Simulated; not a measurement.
Crystal: BaTiO3.

```
Ba Ti O
1.0
    -3.80268   -0.05658   -0.02182
    -0.02191   -0.03168   -4.13033
    -0.11316   -7.97351   -0.06307
Ba Ti O
2 2 6
Cartesian
  -0.2466 -3.9791 -3.7874
  -0.0540 -0.2243 -3.8091
  -1.7732 -1.6800 -2.1731
  -2.0067 -6.1212 -2.0029
  -1.8588 -1.9453 -0.1906
  -1.8152 -5.5583 -0.3551
  -2.1087 -3.6341 -2.2729
  -2.0275 -0.2908 -2.3182
  -3.7738 -2.1462 -1.9271
  -0.1085 -6.6995 -2.1549
```

Base run:

| Quantity | Value |
| --- | --- |
| Program | unnamed code |
| Functional | LDA |
| Potentials or basis | built-in PAW |
| Cutoff | 420 eV (not typed: the program's choice for these potentials) |
| k mesh | 7 × 7 × 4 |
| Occupations | fermi-dirac, width 0.05 eV |
| Spin | no spin polarisation |

Its results: band gap on the k mesh 0.30 eV, indirect (least direct gap 0.41 eV); pressure 24.9 GPa; largest force 25.885 eV/Å.

Question: The run is repeated on the same cell with these changes: functional from LDA to r2SCAN; cutoff from 420 eV (not typed: the program's choice for these potentials) to 500 eV (not typed: the program's choice for these potentials); spin from no spin polarisation to spin-orbit coupling, no magnetisation; potential files from those of the base run to others of the same set. What comes out?

Answer: Band gap on the k mesh 0.45 eV, indirect (least direct gap 0.56 eV); pressure 34.4 GPa; largest force 27.182 eV/Å.

Several settings changed at once, so the effect can't be laid on one alone.

Caveats: the PAW data sets come from PBE, with cores solved anew for the run's functional, which leaves a small shift of forces and pressure; forces of over 1 eV/Å show positions far from the minimum, so gaps and moduli don't describe the material at rest; so large a pressure means that the cell lies far from this level's equilibrium, or that cutoff or potentials fall short (some runs); spin-orbit coupling is left out, which moves the levels of the heavy elements (some runs); the pressure on the cell as given is tens of GPa (some runs).

A k mesh can miss the band edges.

Wall time of the runs with 10 atoms in the input: LDA band structure, 49 s; r2SCAN band structure with spin-orbit coupling, 8 min. They ran on 4 threads of Arm Neoverse V2. Launch command: `dft run input.yaml --threads 4 --pin off --max-ram 11264MiB --backend cpu --events-out ev --progress --plain --runs-dir out`. This isn't a like-for-like benchmark. The hosts were shared, and the program was a development build.
